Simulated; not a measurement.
# CH3Ge (doublet): correlated methods under varied settings at twist about Ge1–C2 = 43.2°

What do other methods and options give for CH3Ge (doublet) at this geometry, and how long do they take?

The runs use an electronic-structure code, Gaussian basis; the settings change from run to run.

16 further runs of the same task are left out: 1 for a mislabelled method, 14 that didn't finish, 1 set aside as unsound or not needed.

## 1. The geometry

The geometry derives from a PBE0/def2-TZVP stationary point (not a proven minimum). One half is turned about the bond named; the halves are rigid. No spin-orbit coupling is included. The filled d shell of Ge may be among the frozen orbitals whatever the setting's name suggests; the logs give the count.

5 atoms, charge 0, spin multiplicity 2.

Atoms are counted from 1 here; the program's logs count them from 0.

Bond lengths: Ge1–C2 1.750 Å, Ge1–H3 1.529 Å, Ge1–H4 1.522 Å, C2–H5 1.077 Å. Angles: C2–Ge1–H3 123.1°, C2–Ge1–H4 120.6°, H3–Ge1–H4 116.3°, Ge1–C2–H5 152.0°.

## 2. CCSD on UHF/cc-pVDZ

Input file in.yaml:

```yaml
crystal:
  periodic: [false, false, false]
  atoms:
    - {symbol: Ge, position_ang: [-0.003974, 0.010798, 0.252154]}
    - {symbol: C, position_ang: [-0.003974, -0.091098, -1.495333]}
    - {symbol: H, position_ang: [-0.003974, 1.337852, 1.010914]}
    - {symbol: H, position_ang: [-0.003974, -1.251460, 1.102247]}
    - {symbol: H, position_ang: [0.341692, 0.220979, -2.466783]}
basis:
  gaussian: {orbitals: cc-pVDZ}
magnetization: {spin_polarized: true, initial_magnetization: 1}
correlation: {method: ccsd, electrons: valence}
scf: {lower_state_search: full}
```

On the command line:

```
> dft run in.yaml --threads 1 --pin off --events-out ev --progress --plain --max-ram 2393MiB
```

The program printed (excerpt; [...] marks lines left out):

```text
Functional definition: HF
  name "HF"
  cite "Fock, Z. Phys. 61, 126 (1930) doi:10.1007/BF01340294"
  parent pbe
[...]
590 factors; integrals over basis functions are off by at most 1.0e-3 eV
[...]
mean field -57547.28069926 eV, -2114.8235587499 hartree, gradient 2.5e-6 eV, S^2 1.312730; 13 other end points of the search recorded, 0 dependent functions left out
determinant -57547.28069926 eV, -2114.8235587499 hartree, with singles and doubles -57554.00784226 eV, -2115.0707766955 hartree
determinant -57545.33189518 eV, -2114.7519415209 hartree, with singles and doubles -57552.20568004 eV, -2115.0045484553 hartree
determinant -57545.03507406 eV, -2114.7410335461 hartree, with singles and doubles -57551.28788933 eV, -2114.9708202689 hartree
determinant -57543.78245048 eV, -2114.6950004786 hartree, with singles and doubles -57550.53458802 eV, -2114.9431369565 hartree
10 core orbitals not correlated: weight in the atoms' cores, before any rotation towards them, 1.000 or more for the frozen orbitals, at most 0.000 for the correlated occupied ones
reference -57547.28069926 eV, -2114.8235587499 hartree; 11, 10 occupied and 35, 36 virtual orbitals, 590 factors
second order -5.47441889 eV of doubles, -0.00000000 eV of singles
cycle   1  -6.72891572 eV  change   -1.8e-3 eV  update   4.5e-3
[...]
cycle  10  -6.74295482 eV  change   -1.5e-5 eV  update   1.2e-5
Total energy: -57554.02365407 eV, -2115.0713577688 hartree
```

It took 20 s on 1 thread of Arm Neoverse V1, shared host.

From the report: ⟨S²⟩ of the determinant 1.313 (pure doublet: 0.75); correlation -6.7430 eV; T1 0.048; largest double amplitude 0.12. The determinant is far from a pure spin state, so its energy mixes those of several spin states (harmless only where they are near-degenerate, as at dissociation).

## 3. CASSCF(1,4)/cc-pVDZ

Changes to in.yaml since step 2:

```diff
@@ -10,4 +10,4 @@
   gaussian: {orbitals: cc-pVDZ}
-magnetization: {spin_polarized: true, initial_magnetization: 1}
-correlation: {method: ccsd, electrons: valence}
-scf: {lower_state_search: full}
+magnetization: {spin_polarized: false, initial_magnetization: 1}
+correlation: {active_space: {window: {electrons: 1, orbitals: 4}}}
+output: {forces: true}
```

The command is unchanged.

The program printed (excerpt; [...] marks lines left out):

```text
Functional definition: HF
  name "HF"
  cite "Fock, Z. Phys. 61, 126 (1930) doi:10.1007/BF01340294"
  parent pbe
[...]
590 factors; integrals over basis functions are off by at most 1.0e-3 eV
[...]
mean field -57546.72998009 eV, -2114.8033201938 hartree, gradient 2.9e-6 eV, S^2 0.750000; 3 other end points of the search recorded, 0 dependent functions left out
reference -57546.72998009 eV, -2114.8033201938 hartree; 21, 20 occupied and 35, 36 virtual orbitals, 590 factors
state -57546.72998009 eV, -2114.8033201938 hartree
[...]
Total energy: -57546.72998009 eV, -2114.8033201938 hartree
Atom 0 at    -0.003974     0.010798     0.252154 Å, force     0.345004     0.126000    -0.188659 eV/Å
Atom 1 at    -0.003974    -0.091098    -1.495333 Å, force     0.429379    -0.207844     0.216666 eV/Å
Atom 2 at    -0.003974     1.337852     1.010914 Å, force    -0.121602    -0.111089    -0.002704 eV/Å
Atom 3 at    -0.003974    -1.251460     1.102247 Å, force    -0.264662     0.055886     0.010332 eV/Å
Atom 4 at     0.341692     0.220979    -2.466783 Å, force    -0.388119     0.137047    -0.035635 eV/Å
Dipole moment:     0.065361     0.071229     0.235519 e Å
```

Wall time 2.7 s (1 thread of Arm Neoverse V1, shared host).

From the report: 4 determinants; active occupations 1.00, 0.00, 0.00, 0.00. With so small a space the active step adds no correlation: the energy is the mean field's.

## 4. CCSDT(Q)/B on UHF/STO-3G

Changes to in.yaml since step 3:

```diff
@@ -9,5 +9,5 @@
 basis:
-  gaussian: {orbitals: cc-pVDZ}
-magnetization: {spin_polarized: false, initial_magnetization: 1}
-correlation: {active_space: {window: {electrons: 1, orbitals: 4}}}
-output: {forces: true}
+  gaussian: {orbitals: STO-3G}
+magnetization: {spin_polarized: true, initial_magnetization: 1}
+correlation: {method: ccsdt_q_b, electrons: all, diis_vectors: 2}
+accuracy: high
```

The command is unchanged.

The program printed (excerpt; [...] marks lines left out):

```text
Functional definition: HF
  name "HF"
  cite "Fock, Z. Phys. 61, 126 (1930) doi:10.1007/BF01340294"
  parent pbe
[...]
379 factors; integrals over basis functions are off by at most 3.8e-9 eV
[...]
mean field -56892.91895909 eV, -2090.7762083409 hartree, gradient 1.8e-8 eV, S^2 1.458888; 6 other end points of the search recorded, 0 dependent functions left out
determinant -56892.91895909 eV, -2090.7762083409 hartree, with singles and doubles -56895.78444402 eV, -2090.8815129697 hartree
determinant -56891.84813801 eV, -2090.7368563920 hartree, with singles and doubles -56895.80154060 eV, -2090.8821412577 hartree
determinant -56889.99934430 eV, -2090.6689144763 hartree, with singles and doubles -56892.08245348 eV, -2090.7454673267 hartree
determinant -56889.67948762 eV, -2090.6571599601 hartree, with singles and doubles -56892.33122356 eV, -2090.7546094586 hartree
determinant -56892.91895909 eV, -2090.7762083409 hartree, with singles and doubles -56895.84772448 eV, -2090.8838384841 hartree
determinant -56891.84813801 eV, -2090.7368563920 hartree, with singles and doubles -56895.87025778 eV, -2090.8846665674 hartree
determinant -56891.73297945 eV, -2090.7326243931 hartree, with singles and doubles -56895.87015246 eV, -2090.8846626971 hartree
reference -56892.91895909 eV, -2090.7762083409 hartree; 21, 20 occupied and 5, 6 virtual orbitals, 379 factors
second order -1.65086512 eV of doubles, -0.00000000 eV of singles
cycle   1  -2.09795415 eV  change   -4.5e-1 eV  update   7.9e-2
[...]
cycle  80  -3.02623165 eV  change  -6.4e-10 eV  update  9.3e-10
perturbative correction -0.00906191 eV, -0.0003330191 hartree
Total energy: -56895.95425264 eV, -2090.8877533217 hartree
```

It took 57 s on 1 thread of Arm Neoverse V1, shared host; peak memory 1.4 GiB.

From the report: ⟨S²⟩ of the determinant 1.459 (pure doublet: 0.75); correlation -3.0353 eV; T1 0.039; largest double amplitude 0.26. The determinant is far from a pure spin state, so its energy mixes those of several spin states (harmless only where they are near-degenerate, as at dissociation).

## 5. CASSCF(3,6)/cc-pVDZ

Changes to in.yaml since step 4:

```diff
@@ -9,5 +9,5 @@
 basis:
-  gaussian: {orbitals: STO-3G}
-magnetization: {spin_polarized: true, initial_magnetization: 1}
-correlation: {method: ccsdt_q_b, electrons: all, diis_vectors: 2}
-accuracy: high
+  gaussian: {orbitals: cc-pVDZ}
+magnetization: {spin_polarized: false, initial_magnetization: 1}
+correlation: {active_space: {window: {electrons: 3, orbitals: 6}}}
+output: {forces: true}
```

The command is unchanged.

The program printed (excerpt; [...] marks lines left out):

```text
Functional definition: HF
  name "HF"
  cite "Fock, Z. Phys. 61, 126 (1930) doi:10.1007/BF01340294"
  parent pbe
[...]
590 factors; integrals over basis functions are off by at most 1.0e-3 eV
[...]
mean field -57546.72998009 eV, -2114.8033201938 hartree, gradient 2.9e-6 eV, S^2 0.750000; 3 other end points of the search recorded, 0 dependent functions left out
reference -57546.72998009 eV, -2114.8033201938 hartree; 21, 20 occupied and 35, 36 virtual orbitals, 590 factors
state -57547.88646675 eV, -2114.8458202947 hartree
[...]
Total energy: -57547.88646675 eV, -2114.8458202947 hartree
Atom 0 at    -0.003974     0.010798     0.252154 Å, force     0.386340     0.185003     0.917555 eV/Å
Atom 1 at    -0.003974    -0.091098    -1.495333 Å, force     0.067504    -0.236973    -0.892429 eV/Å
Atom 2 at    -0.003974     1.337852     1.010914 Å, force    -0.125701    -0.106989    -0.015782 eV/Å
Atom 3 at    -0.003974    -1.251460     1.102247 Å, force    -0.189291     0.054640    -0.018821 eV/Å
Atom 4 at     0.341692     0.220979    -2.466783 Å, force    -0.138852     0.104319     0.009478 eV/Å
Dipole moment:     0.052974     0.060527     0.124333 e Å
```

It took 4.5 s on 1 thread of Arm Neoverse V1, shared host.

From the report: 90 determinants; active occupations 1.86, 0.99, 0.13, 0.01, 0.00, 0.00.

## 6. NEVPT2(3,7)/STO-3G

Changes to in.yaml since step 5:

```diff
@@ -9,5 +9,5 @@
 basis:
-  gaussian: {orbitals: cc-pVDZ}
+  gaussian: {orbitals: STO-3G}
 magnetization: {spin_polarized: false, initial_magnetization: 1}
-correlation: {active_space: {window: {electrons: 3, orbitals: 6}}}
+correlation: {method: sc_nevpt2, electrons: outside_noble_gas, active_space: {window: {electrons: 3, orbitals: 7}}}
 output: {forces: true}
```

Same command.

The program printed (excerpt; [...] marks lines left out):

```text
Functional definition: HF
  name "HF"
  cite "Fock, Z. Phys. 61, 126 (1930) doi:10.1007/BF01340294"
  parent pbe
[...]
283 factors; integrals over basis functions are off by at most 2.8e-5 eV
[...]
mean field -56891.75060662 eV, -2090.7332721796 hartree, gradient 8.3e-6 eV, S^2 0.750000; 0 other end points of the search recorded, 0 dependent functions left out
reference -56891.75060662 eV, -2090.7332721796 hartree; 21, 20 occupied and 5, 6 virtual orbitals, 283 factors
state -56893.29332510 eV, -2090.7899660382 hartree
state -56893.29332510 eV, -2090.7899660382 hartree; corrected -56894.77214402 eV, -2090.8443116310 hartree
[...]
Total energy: -56894.77214402 eV, -2090.8443116310 hartree
Atom 0 at    -0.003974     0.010798     0.252154 Å, force     0.304686     0.083472    -1.497989 eV/Å
Atom 1 at    -0.003974    -0.091098    -1.495333 Å, force     0.230103    -0.430942     3.819350 eV/Å
Atom 2 at    -0.003974     1.337852     1.010914 Å, force    -0.082082    -1.623685    -0.872822 eV/Å
Atom 3 at    -0.003974    -1.251460     1.102247 Å, force    -0.257563     1.532221    -1.006557 eV/Å
Atom 4 at     0.341692     0.220979    -2.466783 Å, force    -0.195143     0.438934    -0.441982 eV/Å
Dipole moment:    -0.000798     0.034205     0.069947 e Å
```

Run time: 0.69 s. Hardware: 1 thread of Arm Neoverse V1, shared host.

From the report: 147 determinants; active occupations 1.78, 1.00, 0.22, 0.00, 0.00, 0.00, 0.00.

## 7. BCCD on ROHF/cc-pVDZ

Changes to in.yaml since step 6:

```diff
@@ -9,5 +9,5 @@
 basis:
-  gaussian: {orbitals: STO-3G}
+  gaussian: {orbitals: cc-pVDZ}
 magnetization: {spin_polarized: false, initial_magnetization: 1}
-correlation: {method: sc_nevpt2, electrons: outside_noble_gas, active_space: {window: {electrons: 3, orbitals: 7}}}
-output: {forces: true}
+correlation: {method: bccd, electrons: outside_noble_gas}
+scf: {lower_state_search: off}
```

Launched as before.

The program printed (excerpt; [...] marks lines left out):

```text
Functional definition: HF
  name "HF"
  cite "Fock, Z. Phys. 61, 126 (1930) doi:10.1007/BF01340294"
  parent pbe
[...]
590 factors; integrals over basis functions are off by at most 1.0e-3 eV
[...]
mean field -57546.72998009 eV, -2114.8033201938 hartree, gradient 2.9e-6 eV, S^2 0.750000; 0 other end points of the search recorded, 0 dependent functions left out
15 core orbitals not correlated: weight in the atoms' cores, before any rotation towards them, 0.999 or more for the frozen orbitals, at most 0.001 for the correlated occupied ones
reference -57546.72998009 eV, -2114.8033201938 hartree; 6, 5 occupied and 35, 36 virtual orbitals, 590 factors
second order -5.69398304 eV of doubles, -0.06607475 eV of singles
cycle   1  -6.39006459 eV  change   -6.3e-1 eV  update   8.1e-2
[...]
cycle  15  -6.73158198 eV  change    3.9e-6 eV  update   7.2e-6
Total energy: -57553.46156207 eV, -2115.0507012685 hartree
Checks for a lower state left out: stability, starts, cluster_reference, orbital_swaps, neighbouring_geometries, increment
```

Wall time 1.9 s (1 thread of Arm Neoverse V1, shared host).

From the report: correlation -6.7316 eV; largest double amplitude 0.12.

## 8. BCCD on UHF/6-31G

Changes to in.yaml since step 7:

```diff
@@ -9,5 +9,5 @@
 basis:
-  gaussian: {orbitals: cc-pVDZ}
-magnetization: {spin_polarized: false, initial_magnetization: 1}
-correlation: {method: bccd, electrons: outside_noble_gas}
-scf: {lower_state_search: off}
+  gaussian: {orbitals: 6-31G}
+magnetization: {spin_polarized: true, initial_magnetization: 1}
+correlation: {method: bccd, electrons: outside_noble_gas, diis_vectors: 4}
+output: {forces: true}
```

The command is unchanged.

The program printed (excerpt; [...] marks lines left out):

```text
Functional definition: HF
  name "HF"
  cite "Fock, Z. Phys. 61, 126 (1930) doi:10.1007/BF01340294"
  parent pbe
[...]
474 factors; integrals over basis functions are off by at most 4.4e-4 eV
[...]
mean field -57538.33593267 eV, -2114.4948446408 hartree, gradient 2.1e-6 eV, S^2 1.357422; 6 other end points of the search recorded, 0 dependent functions left out
determinant -57538.33593267 eV, -2114.4948446408 hartree, with singles and doubles -57542.26328714 eV, -2114.6391722553 hartree
determinant -57536.12712026 eV, -2114.4136722820 hartree, with singles and doubles -57540.12582067 eV, -2114.5606218114 hartree
determinant -57535.87001868 eV, -2114.4042239729 hartree, with singles and doubles -57539.18084603 eV, -2114.5258946339 hartree
15 core orbitals not correlated: weight in the atoms' cores, before any rotation towards them, 0.995 or more for the frozen orbitals, at most 0.003 for the correlated occupied ones
reference -57538.33593267 eV, -2114.4948446408 hartree; 6, 5 occupied and 23, 24 virtual orbitals, 474 factors
second order -2.80890655 eV of doubles, -0.00000000 eV of singles
cycle   1  -3.97272842 eV  change   -4.5e-2 eV  update   4.8e-2
[...]
cycle  19  -3.94465355 eV  change    5.1e-7 eV  update   1.8e-6
[...]
Total energy: -57542.28058622 eV, -2114.6398079851 hartree
Atom 0 at    -0.003974     0.010798     0.252154 Å, force     0.215016     0.114953     1.037519 eV/Å
Atom 1 at    -0.003974    -0.091098    -1.495333 Å, force     0.259907    -0.273220    -1.119528 eV/Å
Atom 2 at    -0.003974     1.337852     1.010914 Å, force    -0.081990     0.310042     0.182095 eV/Å
Atom 3 at    -0.003974    -1.251460     1.102247 Å, force    -0.186809    -0.317217     0.231915 eV/Å
Atom 4 at     0.341692     0.220979    -2.466783 Å, force    -0.206124     0.165441    -0.332001 eV/Å
Dipole moment:     0.067431     0.074502     0.098846 e Å
```

Run time: 9.5 s. Hardware: 1 thread of Arm Neoverse V1, shared host.

From the report: ⟨S²⟩ of the determinant 1.357 (pure doublet: 0.75); correlation -3.9447 eV; largest double amplitude 0.18. The determinant is far from a pure spin state, so its energy mixes those of several spin states (harmless only where they are near-degenerate, as at dissociation).

## 9. CCSD/cc-pVDZ

Changes to in.yaml since step 8:

```diff
@@ -9,5 +9,7 @@
 basis:
-  gaussian: {orbitals: 6-31G}
+  gaussian: {orbitals: cc-pVDZ}
 magnetization: {spin_polarized: true, initial_magnetization: 1}
-correlation: {method: bccd, electrons: outside_noble_gas, diis_vectors: 4}
+hamiltonian: {xc: {name: r2SCAN}, pseudopotentials: {relativity: scalar}}
+correlation: {method: ccsd, electrons: outside_noble_gas}
+accuracy: high
 output: {forces: true}
```

Same command.

The program printed (excerpt; [...] marks lines left out):

```text
Functional definition: r2SCAN
  name "r2SCAN"
  cite "Furness, Kaplan, Ning, Perdew & Sun, J. Phys. Chem. Lett. 11, 8208 (2020) doi:10.1021/acs.jpclett.0c02405"
  cite "Furness, Kaplan, Ning, Perdew & Sun, J. Phys. Chem. Lett. 11, 9248 (2020) doi:10.1021/acs.jpclett.0c03077"
  parent r2scan
[...]
1205 factors; integrals over basis functions are off by at most 4.4e-9 eV
[...]
mean field -58064.27630874 eV, -2133.8227969661 hartree, gradient 8.0e-8 eV, S^2 0.852126; 4 other end points of the search recorded, 0 dependent functions left out
15 core orbitals not correlated: weight in the atoms' cores, before any rotation towards them, 0.998 or more for the frozen orbitals, at most 0.001 for the correlated occupied ones
reference -58012.52335006 eV, -2131.9209108142 hartree; 6, 5 occupied and 35, 36 virtual orbitals, 1205 factors
second order -5.84266930 eV of doubles, -0.30029568 eV of singles
cycle   1  -6.47076144 eV  change   -3.3e-1 eV  update   7.6e-2
[...]
cycle  31  -6.81339277 eV  change   4.0e-10 eV  update  6.1e-10
[...]
Total energy: -58019.33674283 eV, -2132.1712983802 hartree
Relativity: scalar
Atom 0 at    -0.003974     0.010798     0.252154 Å, force     0.308512     0.100917     0.788656 eV/Å
Atom 1 at    -0.003974    -0.091098    -1.495333 Å, force     0.129331    -0.301013    -0.339094 eV/Å
Atom 2 at    -0.003974     1.337852     1.010914 Å, force    -0.114157     0.022051     0.029950 eV/Å
Atom 3 at    -0.003974    -1.251460     1.102247 Å, force    -0.210830    -0.046828     0.055683 eV/Å
Atom 4 at     0.341692     0.220979    -2.466783 Å, force    -0.112856     0.224873    -0.535195 eV/Å
Dipole moment:     0.057094     0.066746     0.146269 e Å
```

Wall time 52 s (1 thread of Arm Neoverse V1, shared host); peak memory 0.35 GiB.

From the report: ⟨S²⟩ of the determinant 0.852 (pure doublet: 0.75); correlation -6.8134 eV; T1 0.020; largest double amplitude 0.13. The orbitals are Kohn-Sham ones, so correlation energy and T1 don't compare with those on Hartree-Fock orbitals.

## 10. BCCD on ROHF/cc-pVDZ

Changes to in.yaml since step 9:

```diff
@@ -10,6 +10,5 @@
   gaussian: {orbitals: cc-pVDZ}
-magnetization: {spin_polarized: true, initial_magnetization: 1}
-hamiltonian: {xc: {name: r2SCAN}, pseudopotentials: {relativity: scalar}}
-correlation: {method: ccsd, electrons: outside_noble_gas}
-accuracy: high
+magnetization: {spin_polarized: false, initial_magnetization: 1}
+correlation: {method: bccd, electrons: outside_noble_gas, diis_vectors: 2}
+scf: {omitted_lower_state_checks: [cluster_reference]}
 output: {forces: true}
```

The command is unchanged.

The program printed (excerpt; [...] marks lines left out):

```text
Functional definition: HF
  name "HF"
  cite "Fock, Z. Phys. 61, 126 (1930) doi:10.1007/BF01340294"
  parent pbe
[...]
590 factors; integrals over basis functions are off by at most 1.0e-3 eV
[...]
mean field -57546.72998009 eV, -2114.8033201938 hartree, gradient 2.9e-6 eV, S^2 0.750000; 3 other end points of the search recorded, 0 dependent functions left out
15 core orbitals not correlated: weight in the atoms' cores, before any rotation towards them, 0.999 or more for the frozen orbitals, at most 0.001 for the correlated occupied ones
reference -57546.72998009 eV, -2114.8033201938 hartree; 6, 5 occupied and 35, 36 virtual orbitals, 590 factors
second order -5.69398304 eV of doubles, -0.06607475 eV of singles
cycle   1  -6.39006459 eV  change   -6.3e-1 eV  update   8.1e-2
[...]
cycle  34  -6.73158248 eV  change    4.3e-7 eV  update   7.0e-7
[...]
Total energy: -57553.46156257 eV, -2115.0507012870 hartree
Atom 0 at    -0.003974     0.010798     0.252154 Å, force     0.291034     0.098996     0.837282 eV/Å
Atom 1 at    -0.003974    -0.091098    -1.495333 Å, force     0.150383    -0.289940    -0.491175 eV/Å
Atom 2 at    -0.003974     1.337852     1.010914 Å, force    -0.110808     0.105130     0.082994 eV/Å
Atom 3 at    -0.003974    -1.251460     1.102247 Å, force    -0.207791    -0.128560     0.119339 eV/Å
Atom 4 at     0.341692     0.220979    -2.466783 Å, force    -0.122818     0.214374    -0.548440 eV/Å
Dipole moment:     0.056710     0.067023     0.146184 e Å
Checks for a lower state left out: cluster_reference
```

Wall time 7.5 s (1 thread of Arm Neoverse V1, shared host).

From the report: correlation -6.7316 eV; largest double amplitude 0.12.

## 11. The runs in one table

Where basis and cores are those of an earlier RCCSDT(Q)/cc-pVDZ run (-57553.7816 eV), and the state is the same kind, the miss against it is given.

```csv
level,correlated,functions,energy (eV),from RCCSDT(Q) (meV),time
CCSD on UHF/cc-pVDZ,valence,56,-57554.0237,,20 s
"CASSCF(1,4)/cc-pVDZ",,56,-57546.7300,7051.6,2.7 s
CCSDT(Q)/B on UHF/STO-3G,all,26,-56895.9543,,57 s
"CASSCF(3,6)/cc-pVDZ",,56,-57547.8865,5895.2,4.5 s
"NEVPT2(3,7)/STO-3G",outside noble gas,26,-56894.7721,,0.69 s
BCCD on ROHF/cc-pVDZ,outside noble gas,56,-57553.4616,320.1,1.9 s
BCCD on UHF/6-31G,outside noble gas,44,-57542.2806,,9.5 s
"CCSD/cc-pVDZ (on r2SCAN orbitals, relativity set)",outside noble gas,56,-58019.3367,,52 s
BCCD on ROHF/cc-pVDZ,outside noble gas,56,-57553.4616,320.1,7.5 s
```

## 12. Summary of results

```
quantity                           value
    runs                               9
quickest      NEVPT2(3,7)/STO-3G, 0.69 s
 slowest  CCSDT(Q)/B on UHF/STO-3G, 57 s
```

**Reading.** Total energies in different bases, with other cores or another treatment of relativity can't be set against each other. CCSDT(Q)/B on UHF/STO-3G took 83 times as long as NEVPT2(3,7)/STO-3G; the jobs differ in more than the method. Hartree-Fock, CASSCF and CASCI lack dynamic correlation by design.
